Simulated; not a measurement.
# Sc: biaxial against axial strain

The task, for Sc: map the energy over biaxial and axial strain.

Program: an electronic-structure code. Level of theory: DFT PBEsol, scalar-relativistic, plane waves, PAW. These are calculated values, not measurements.

### Step 1. The structure to begin with

Symmetry: P6_3/mmc, No. 194, hexagonal system. The conventional cell has a = 3.309 Å, b = 3.309 Å, c = 5.268 Å, α = 90.00°, β = 90.00°, γ = 120.00°. Sc (site symmetry -6m2) is surrounded by 12 Sc at 3.25 to 3.31 Å.

As a file:

```cif
data_structure
_symmetry_space_group_name_H-M 'P 1'
_symmetry_Int_Tables_number 1
_cell_length_a 3.3088
_cell_length_b 3.3088
_cell_length_c 5.2680
_cell_angle_alpha 90.000
_cell_angle_beta 90.000
_cell_angle_gamma 120.000
_cell_volume 49.95
loop_
_atom_site_label
_atom_site_type_symbol
_atom_site_fract_x
_atom_site_fract_y
_atom_site_fract_z
_atom_site_occupancy
Sc1 Sc 0.33333 0.66667 0.25000 1
Sc2 Sc 0.66667 0.33333 0.75000 1
```

No relaxation comes first: the listed cell is the starting point.

### Step 2. The reference cell

The reference gives a free energy of -4222.7323 eV, pressure -2.77 GPa, largest force 0.000 eV/Å and gap on the mesh none (metal). It was computed beforehand with the settings of the runs below.

### Step 3. The scan: biaxial against axial strain

The cell is strained by p along both x and y and by q along z, with fractional coordinates fixed.

### Step 4. p = -0.030, q = -0.030

File input.yaml:

```yaml
crystal:
  lattice:
    - [3.2095339604, 0.0, 0.0]
    - [-1.6047669802, 2.779537944, 0.0]
    - [0.0, 0.0, 5.10996]
  atoms:
    - { symbol: Sc, position: [0.3333333333, 0.6666666667, 0.25] }
    - { symbol: Sc, position: [0.6666666667, 0.3333333333, 0.75] }
basis:
  ecutwfc: 420
kpoints:
  mp_grid: { grid: [18, 18, 10] }
hamiltonian:
  xc: pbesol
scf:
  occupations: { method: gaussian, width: 0.15 }
output:
  forces: true
  stress: true
  eigenvalues: true
```

On the command line:

```bash
$ dft run input.yaml --threads 1 --pin off --max-ram 2560MiB --backend cpu --events-out ev --progress --plain --runs-dir out
```

The log of the run (excerpt; [...] marks lines left out):

```text
Warning: RAYON_NUM_THREADS=1 ignored (pool sized by the plan → 1); use --threads N
[...]
Pseudopotentials: kind: paw
Pseudopotential: Sc, paw, valence charge 11, recommended cutoff 420 eV (normal), Sc.paw
Functional definition: PBEsol
[...]
Crystal: 2 atoms, lattice volume = 45.586 Å³
Basis set: ecut = 420 eV, 905 PW (Γ), exchange–correlation on 48×48×72 points (8 copies of the dense FFT grid, shifted against one another)
Bands: 15, of which v1, the nominal top of the filled ones, is band 11 counted from 1 (10 counted from 0)
Symmetry: 24 space group operations
Space group: P63/mmc (ITA 194), of the structure as read, at distance tolerance 3.6e-5 Å
k-points: 222 of 3240
[...]
SCF converged after 6 iterations
Free energy (F): -4222.742657 eV
[...]
E sigma→0 (E₀):  -4222.720419 eV
Entropy (-TS):   -0.044476 eV (-22.238 meV/atom)
Fermi energy:    10.074174 eV
[...]
--- Forces (eV/Å), atoms counted from 1 ---
  atom   1  Sc     0.00000000    -0.00000000    -0.00000000
  atom   2  Sc     0.00000000     0.00000000     0.00000000
[...]
--- Stress (GPa, compression-positive) ---
        3.072809       0.000000       0.000000
        0.000000       3.072809      -0.000000
        0.000000      -0.000000       0.883285
  P = ⅓ Tr σ = 2.3430 GPa (23.430 kbar)
--- Band table (eV; the first three rows and the last of 222) ---
  k-point 0: bands = ["-38.9311", "-38.8381", "-17.9156", "-17.4614", "-17.4614", "-17.3843", "-17.3843", "-17.3647", "4.7995", "8.2868", "10.7086", "11.7802", "11.7802", "11.9169", "12.2488"]
[...]
```

It took 6.4 s on 1 thread of Arm Neoverse V1, shared host; peak memory 0.4 GiB.

### Step 5. p = -0.030, q = 0.000

Edit input.yaml of step 4 so:

```diff
@@ -4,3 +4,3 @@
     - [-1.6047669802, 2.779537944, 0.0]
-    - [0.0, 0.0, 5.10996]
+    - [0.0, 0.0, 5.268]
   atoms:
```

On the command line:

```bash
$ dft run input.yaml --threads 1 --pin off --max-ram 2560MiB --backend cpu --events-out ev --progress --plain --runs-dir out
```

The log of the run (excerpt; [...] marks lines left out):

```text
[...]
SCF converged after 6 iterations
Free energy (F): -4222.736239 eV
[...]
E sigma→0 (E₀):  -4222.711936 eV
Entropy (-TS):   -0.048607 eV (-24.303 meV/atom)
Fermi energy:    9.715965 eV
[...]
--- Forces (eV/Å), atoms counted from 1 ---
  atom   1  Sc    -0.00000000     0.00000000     0.00000000
  atom   2  Sc    -0.00000000    -0.00000000     0.00000000
[...]
--- Stress (GPa, compression-positive) ---
        1.979126      -0.000000       0.000000
       -0.000000       1.979126      -0.000000
        0.000000      -0.000000      -2.240927
  P = ⅓ Tr σ = 0.5724 GPa (5.724 kbar)
--- Band table (eV; the first three rows and the last of 222) ---
  k-point 0: bands = ["-39.3735", "-39.3010", "-18.3087", "-17.9018", "-17.9018", "-17.8434", "-17.8423", "-17.8423", "4.4857", "7.9072", "10.0550", "11.3343", "11.4075", "11.4075", "11.8103"]
[...]
```

Run time: 6.5 s. Hardware: 1 thread of Arm Neoverse V1, shared host; peak memory 0.4 GiB.

### Step 6. p = -0.030, q = 0.030

Edit input.yaml of step 5 so:

```diff
@@ -4,3 +4,3 @@
     - [-1.6047669802, 2.779537944, 0.0]
-    - [0.0, 0.0, 5.268]
+    - [0.0, 0.0, 5.42604]
   atoms:
@@ -20 +20,5 @@
   eigenvalues: true
+  write_density: true
+  write_potential: true
+  elf: true
+  volumetric_format: npy
```

On the command line:

```bash
$ dft run input.yaml --threads 1 --pin off --max-ram 2560MiB --backend cpu --events-out ev --progress --plain --runs-dir out
```

The log of the run (excerpt; [...] marks lines left out):

```text
[...]
SCF converged after 6 iterations
Free energy (F): -4222.704966 eV
[...]
E sigma→0 (E₀):  -4222.678768 eV
Entropy (-TS):   -0.052396 eV (-26.198 meV/atom)
Fermi energy:    9.373141 eV
[...]
--- Forces (eV/Å), atoms counted from 1 ---
  atom   1  Sc     0.00000000     0.00000000     0.00000000
  atom   2  Sc     0.00000000    -0.00000000     0.00000000
[...]
--- Stress (GPa, compression-positive) ---
        0.976718      -0.000000       0.000000
       -0.000000       0.976718      -0.000000
        0.000000      -0.000000      -4.784879
  P = ⅓ Tr σ = -0.9438 GPa (-9.438 kbar)
--- Band table (eV; the first three rows and the last of 222) ---
  k-point 0: bands = ["-39.8005", "-39.7441", "-18.6916", "-18.3268", "-18.3268", "-18.3004", "-18.2810", "-18.2810", "4.1942", "7.5289", "9.4626", "10.7858", "11.0436", "11.0436", "11.3888"]
[...]
```

It took 9.5 s on 1 thread of Arm Neoverse V1, shared host; peak memory 0.41 GiB.

Density in a lattice plane of the grid's cell (edges 3.21 and 5.43 Å, at 0.333 of the third edge), which holds Sc.

Ten even steps from ' ' (0.11 e/Å³) to '@' (7.38 e/Å³):
```
                            
                  ....      
              ..--++==--..  
            ..==##%%%%**--  
            ..++%%@@@@##==..
            ..==##%%%%**--  
              ..--++==--..  
                  ....      
                            
                            
                            
                            
                            
                            
                            
                            
                            
                            
                            
                            
```
Columns run along the first of these edges and rows up along the second, over one cell in 14 and 20 even steps from the bottom left corner. Atoms in the plane (fractional): Sc at (0.67, 0.75).

ELF in the same plane.

Ten even steps from '0' (0.07) to '9' (0.73):
```
35765210011001
14653002576410
02431037999962
01220169845894
00210279501796
01220169845894
02431037999962
14653002576410
35765210011001
55655432111224
32223345666554
10001135788752
00000024799731
01221013798620
02332013698520
01221013798620
00000024799731
10001135788752
32223345666554
55655432111224
```
Columns run along the first of these edges and rows up along the second, over one cell in 14 and 20 even steps from the bottom left corner. Atoms in the plane (fractional): Sc at (0.67, 0.75).

Both are smooth fields of the valence electrons: close to the nuclei they are not physical.

Maxima of ELF outside the ion cores: 0.80 between the atoms, 2.3 Å from Sc.

### Step 7. At p = 0.000, q = -0.030

Edit input.yaml of step 6 so:

```diff
@@ -2,5 +2,5 @@
   lattice:
-    - [3.2095339604, 0.0, 0.0]
-    - [-1.6047669802, 2.779537944, 0.0]
-    - [0.0, 0.0, 5.42604]
+    - [3.3087978973, 0.0, 0.0]
+    - [-1.6543989486, 2.865503035, 0.0]
+    - [0.0, 0.0, 5.10996]
   atoms:
@@ -20,5 +20 @@
   eigenvalues: true
-  write_density: true
-  write_potential: true
-  elf: true
-  volumetric_format: npy
```

On the command line:

```bash
$ dft run input.yaml --threads 1 --pin off --max-ram 2560MiB --backend cpu --events-out ev --progress --plain --runs-dir out
```

The log of the run (excerpt; [...] marks lines left out):

```text
[...]
SCF converged after 6 iterations
Free energy (F): -4222.755261 eV
[...]
E sigma→0 (E₀):  -4222.732785 eV
Entropy (-TS):   -0.044953 eV (-22.476 meV/atom)
Fermi energy:    9.343631 eV
[...]
--- Forces (eV/Å), atoms counted from 1 ---
  atom   1  Sc     0.00000000     0.00000000     0.00000000
  atom   2  Sc     0.00000000    -0.00000000    -0.00000000
[...]
--- Stress (GPa, compression-positive) ---
       -1.466811       0.000000       0.000000
       -0.000000      -1.466811       0.000000
        0.000000       0.000000      -0.982660
  P = ⅓ Tr σ = -1.3054 GPa (-13.054 kbar)
--- Band table (eV; the first three rows and the last of 222) ---
  k-point 0: bands = ["-39.8121", "-39.7315", "-18.7539", "-18.3845", "-18.3845", "-18.3097", "-18.3097", "-18.2755", "4.1868", "7.6961", "10.0669", "10.9491", "10.9491", "11.2713", "11.4241"]
[...]
```

Run time: 6.7 s. Hardware: 1 thread of Arm Neoverse V1, shared host; peak memory 0.4 GiB.

### Step 8. Point p = 0.000, q = 0.030

Edit input.yaml of step 7 so:

```diff
@@ -4,3 +4,3 @@
     - [-1.6543989486, 2.865503035, 0.0]
-    - [0.0, 0.0, 5.10996]
+    - [0.0, 0.0, 5.42604]
   atoms:
```

On the command line:

```bash
$ dft run input.yaml --threads 1 --pin off --max-ram 2560MiB --backend cpu --events-out ev --progress --plain --runs-dir out
```

The log of the run (excerpt; [...] marks lines left out):

```text
[...]
SCF converged after 6 iterations
Free energy (F): -4222.685075 eV
[...]
E sigma→0 (E₀):  -4222.658727 eV
Entropy (-TS):   -0.052697 eV (-26.348 meV/atom)
Fermi energy:    8.682457 eV
[...]
--- Forces (eV/Å), atoms counted from 1 ---
  atom   1  Sc     0.00000000    -0.00000000     0.00000000
  atom   2  Sc    -0.00000000     0.00000000     0.00000000
[...]
--- Stress (GPa, compression-positive) ---
       -2.914784       0.000000       0.000000
       -0.000000      -2.914784       0.000000
        0.000000       0.000000      -6.178345
  P = ⅓ Tr σ = -4.0026 GPa (-40.026 kbar)
--- Band table (eV; the first three rows and the last of 222) ---
  k-point 0: bands = ["-40.6454", "-40.5963", "-19.5064", "-19.2108", "-19.2108", "-19.1660", "-19.1660", "-19.1651", "3.6253", "6.9806", "8.8683", "10.1910", "10.2536", "10.2536", "10.6076"]
[...]
```

Run time: 7.3 s. Hardware: 1 thread of Arm Neoverse V1, shared host; peak memory 0.41 GiB.

### Step 9. Point p = 0.030, q = -0.030

Edit input.yaml of step 8 so:

```diff
@@ -2,5 +2,5 @@
   lattice:
-    - [3.3087978973, 0.0, 0.0]
-    - [-1.6543989486, 2.865503035, 0.0]
-    - [0.0, 0.0, 5.42604]
+    - [3.4080618342, 0.0, 0.0]
+    - [-1.7040309171, 2.9514681261, 0.0]
+    - [0.0, 0.0, 5.10996]
   atoms:
```

On the command line:

```bash
$ dft run input.yaml --threads 1 --pin off --max-ram 2560MiB --backend cpu --events-out ev --progress --plain --runs-dir out
```

The log of the run (excerpt; [...] marks lines left out):

```text
[...]
SCF converged after 6 iterations
Free energy (F): -4222.694052 eV
[...]
E sigma→0 (E₀):  -4222.670855 eV
Entropy (-TS):   -0.046394 eV (-23.197 meV/atom)
Fermi energy:    8.671016 eV
[...]
--- Forces (eV/Å), atoms counted from 1 ---
  atom   1  Sc    -0.00000000    -0.00000000     0.00000000
  atom   2  Sc     0.00000000     0.00000000     0.00000000
[...]
--- Stress (GPa, compression-positive) ---
       -5.004694      -0.000000       0.000000
       -0.000000      -5.004694       0.000000
        0.000000       0.000000      -2.393754
  P = ⅓ Tr σ = -4.1344 GPa (-41.344 kbar)
--- Band table (eV; the first three rows and the last of 222) ---
  k-point 0: bands = ["-40.6338", "-40.5641", "-19.5357", "-19.2365", "-19.2365", "-19.1644", "-19.1644", "-19.1207", "3.6380", "7.1602", "9.4890", "10.1782", "10.1782", "10.6530", "10.6555"]
[...]
```

It took 9.3 s on 1 thread of Arm Neoverse V1, shared host; peak memory 0.41 GiB.

### Step 10. Point p = 0.030, q = 0.000

Edit input.yaml of step 9 so:

```diff
@@ -4,3 +4,3 @@
     - [-1.7040309171, 2.9514681261, 0.0]
-    - [0.0, 0.0, 5.10996]
+    - [0.0, 0.0, 5.268]
   atoms:
```

On the command line:

```bash
$ dft run input.yaml --threads 1 --pin off --max-ram 2560MiB --backend cpu --events-out ev --progress --plain --runs-dir out
```

The log of the run (excerpt; [...] marks lines left out):

```text
[...]
SCF converged after 6 iterations
Free energy (F): -4222.657127 eV
[...]
E sigma→0 (E₀):  -4222.632219 eV
Entropy (-TS):   -0.049817 eV (-24.909 meV/atom)
Fermi energy:    8.351598 eV
[...]
--- Forces (eV/Å), atoms counted from 1 ---
  atom   1  Sc    -0.00000000    -0.00000000     0.00000000
  atom   2  Sc    -0.00000000     0.00000000     0.00000000
[...]
--- Stress (GPa, compression-positive) ---
       -5.531011      -0.000000       0.000000
       -0.000000      -5.531011       0.000000
        0.000000       0.000000      -4.981009
  P = ⅓ Tr σ = -5.3477 GPa (-53.477 kbar)
--- Band table (eV; the first three rows and the last of 222) ---
  k-point 0: bands = ["-41.0404", "-40.9858", "-19.9055", "-19.6381", "-19.6381", "-19.5820", "-19.5820", "-19.5533", "3.3674", "6.8223", "8.8822", "9.8454", "9.8454", "10.1236", "10.2606"]
[...]
```

Run time: 7.3 s. Hardware: 1 thread of Arm Neoverse V1, shared host; peak memory 0.41 GiB.

### Step 11. Point p = 0.030, q = 0.030

Edit input.yaml of step 10 so:

```diff
@@ -4,3 +4,3 @@
     - [-1.7040309171, 2.9514681261, 0.0]
-    - [0.0, 0.0, 5.268]
+    - [0.0, 0.0, 5.42604]
   atoms:
@@ -20 +20,5 @@
   eigenvalues: true
+  write_density: true
+  write_potential: true
+  elf: true
+  volumetric_format: npy
```

On the command line:

```bash
$ dft run input.yaml --threads 1 --pin off --max-ram 2560MiB --backend cpu --events-out ev --progress --plain --runs-dir out
```

The log of the run (excerpt; [...] marks lines left out):

```text
Warning: RAYON_NUM_THREADS=1 ignored (pool sized by the plan → 1); use --threads N
[...]
[... 3 set-up lines as earlier in the session ...]
[...]
Crystal: 2 atoms, lattice volume = 54.579 Å³
Basis set: ecut = 420 eV, 1087 PW (Γ), exchange–correlation on 48×48×80 points (8 copies of the dense FFT grid, shifted against one another)
[...]
  atom   2  Sc     0.00000000     0.00000000     0.00000000
[...]
--- Stress (GPa, compression-positive) ---
       -5.981981      -0.000000       0.000000
       -0.000000      -5.981981       0.000000
        0.000000       0.000000      -7.136942
  P = ⅓ Tr σ = -6.3670 GPa (-63.670 kbar)
--- Band table (eV; the first three rows and the last of 222) ---
  k-point 0: bands = ["-41.4314", "-41.3888", "-20.2637", "-20.0247", "-20.0247", "-19.9812", "-19.9812", "-19.9663", "3.1160", "6.4853", "8.3327", "9.5211", "9.5211", "9.6235", "9.8811"]
[...]
```

Run time: 10 s. Hardware: 1 thread of Arm Neoverse V1, shared host; peak memory 0.42 GiB.

Density in a lattice plane of the grid's cell (edges 3.41 and 5.43 Å, at 0.333 of the third edge), which holds Sc.

Ten even steps from ' ' (0.10 e/Å³) to '@' (7.37 e/Å³):
```
                                
                    ....        
                ..--==++--::    
              ..--**%%%%##==..  
              ..==%%@@@@@@**::  
              ..--**%%%%##==..  
                ..--==++--::    
                    ....        
                                
                                
                                
                                
                                
                                
                                
                                
                                
                                
                                
                                
```
Columns run along the first of these edges and rows up along the second, over one cell in 16 and 20 even steps from the bottom left corner. Atoms in the plane (fractional): Sc at (0.67, 0.75).

ELF in the same plane.

Ten even steps from '0' (0.06) to '9' (0.75):
```
3566642100111001
1466420025675310
0244310379999841
0133101698547972
0023102796004883
0133101698547972
0244310379999841
1466420025675310
3566642100111001
4555554321111234
3322234455555554
1000012468888752
0000001258998631
0011000148998520
0112100147998520
0011000148998520
0000001258998631
1000012468888752
3322234455555554
4555554321111234
```
Columns run along the first of these edges and rows up along the second, over one cell in 16 and 20 even steps from the bottom left corner. Atoms in the plane (fractional): Sc at (0.67, 0.75).

Both are smooth fields of the valence electrons: close to the nuclei they are not physical.

Maxima of ELF outside the ion cores: 0.77 between the atoms, 2.4 Å from Sc.

### Step 12. p = -0.030, q = -0.015

Edit input.yaml of step 11 so:

```diff
@@ -2,5 +2,5 @@
   lattice:
-    - [3.4080618342, 0.0, 0.0]
-    - [-1.7040309171, 2.9514681261, 0.0]
-    - [0.0, 0.0, 5.42604]
+    - [3.2095339604, 0.0, 0.0]
+    - [-1.6047669802, 2.779537944, 0.0]
+    - [0.0, 0.0, 5.18898]
   atoms:
@@ -20,5 +20 @@
   eigenvalues: true
-  write_density: true
-  write_potential: true
-  elf: true
-  volumetric_format: npy
```

On the command line:

```bash
$ dft run input.yaml --threads 1 --pin off --max-ram 2560MiB --backend cpu --events-out ev --progress --plain --runs-dir out
```

The log of the run (excerpt; [...] marks lines left out):

```text
[...]
SCF converged after 6 iterations
Free energy (F): -4222.742886 eV
[...]
E sigma→0 (E₀):  -4222.719626 eV
Entropy (-TS):   -0.046521 eV (-23.260 meV/atom)
Fermi energy:    9.893067 eV
[...]
--- Forces (eV/Å), atoms counted from 1 ---
  atom   1  Sc    -0.00000000    -0.00000000     0.00000000
  atom   2  Sc     0.00000000     0.00000000     0.00000000
[...]
--- Stress (GPa, compression-positive) ---
        2.513248       0.000000       0.000000
        0.000000       2.513248       0.000000
        0.000000       0.000000      -0.754784
  P = ⅓ Tr σ = 1.4239 GPa (14.239 kbar)
--- Band table (eV; the first three rows and the last of 222) ---
  k-point 0: bands = ["-39.1542", "-39.0721", "-18.1135", "-17.6835", "-17.6835", "-17.6158", "-17.6158", "-17.6068", "4.6396", "8.0969", "10.3737", "11.5927", "11.5927", "11.6212", "12.0274"]
[...]
```

Run time: 6.6 s. Hardware: 1 thread of Arm Neoverse V1, shared host; peak memory 0.4 GiB.

### Step 13. p = -0.030, q = 0.015

Edit input.yaml of step 12 so:

```diff
@@ -4,3 +4,3 @@
     - [-1.6047669802, 2.779537944, 0.0]
-    - [0.0, 0.0, 5.18898]
+    - [0.0, 0.0, 5.34702]
   atoms:
```

On the command line:

```bash
$ dft run input.yaml --threads 1 --pin off --max-ram 2560MiB --backend cpu --events-out ev --progress --plain --runs-dir out
```

The log of the run (excerpt; [...] marks lines left out):

```text
[...]
SCF converged after 6 iterations
Free energy (F): -4222.723392 eV
[...]
E sigma→0 (E₀):  -4222.698072 eV
Entropy (-TS):   -0.050640 eV (-25.320 meV/atom)
Fermi energy:    9.542599 eV
[...]
--- Forces (eV/Å), atoms counted from 1 ---
  atom   1  Sc     0.00000000     0.00000000     0.00000000
  atom   2  Sc    -0.00000000    -0.00000000     0.00000000
[...]
--- Stress (GPa, compression-positive) ---
        1.466281      -0.000000       0.000000
       -0.000000       1.466281      -0.000000
        0.000000      -0.000000      -3.575414
  P = ⅓ Tr σ = -0.2143 GPa (-2.143 kbar)
--- Band table (eV; the first three rows and the last of 222) ---
  k-point 0: bands = ["-39.5890", "-39.5251", "-18.5015", "-18.1163", "-18.1163", "-18.0746", "-18.0641", "-18.0641", "4.3373", "7.7178", "9.7516", "11.0558", "11.2244", "11.2244", "11.5974"]
[...]
```

Wall time 6.7 s (1 thread of Arm Neoverse V1, shared host); peak memory 0.4 GiB.

### Step 14. Point p = -0.015, q = -0.030

Edit input.yaml of step 13 so:

```diff
@@ -2,5 +2,5 @@
   lattice:
-    - [3.2095339604, 0.0, 0.0]
-    - [-1.6047669802, 2.779537944, 0.0]
-    - [0.0, 0.0, 5.34702]
+    - [3.2591659288, 0.0, 0.0]
+    - [-1.6295829644, 2.8225204895, 0.0]
+    - [0.0, 0.0, 5.10996]
   atoms:
```

On the command line:

```bash
$ dft run input.yaml --threads 1 --pin off --max-ram 2560MiB --backend cpu --events-out ev --progress --plain --runs-dir out
```

The log of the run (excerpt; [...] marks lines left out):

```text
[...]
SCF converged after 6 iterations
Free energy (F): -4222.759049 eV
[...]
E sigma→0 (E₀):  -4222.736762 eV
Entropy (-TS):   -0.044573 eV (-22.287 meV/atom)
Fermi energy:    9.701231 eV
[...]
--- Forces (eV/Å), atoms counted from 1 ---
  atom   1  Sc     0.00000000    -0.00000000     0.00000000
  atom   2  Sc     0.00000000     0.00000000     0.00000000
[...]
--- Stress (GPa, compression-positive) ---
        0.673361       0.000000       0.000000
        0.000000       0.673361       0.000000
        0.000000       0.000000      -0.118900
  P = ⅓ Tr σ = 0.4093 GPa (4.093 kbar)
--- Band table (eV; the first three rows and the last of 222) ---
  k-point 0: bands = ["-39.3793", "-39.2927", "-18.3421", "-17.9324", "-17.9324", "-17.8564", "-17.8564", "-17.8287", "4.4846", "7.9839", "10.3792", "11.3567", "11.3567", "11.5906", "11.8290"]
[...]
```

It took 6.9 s on 1 thread of Arm Neoverse V1, shared host; peak memory 0.4 GiB.

[end of part 1 of 2]
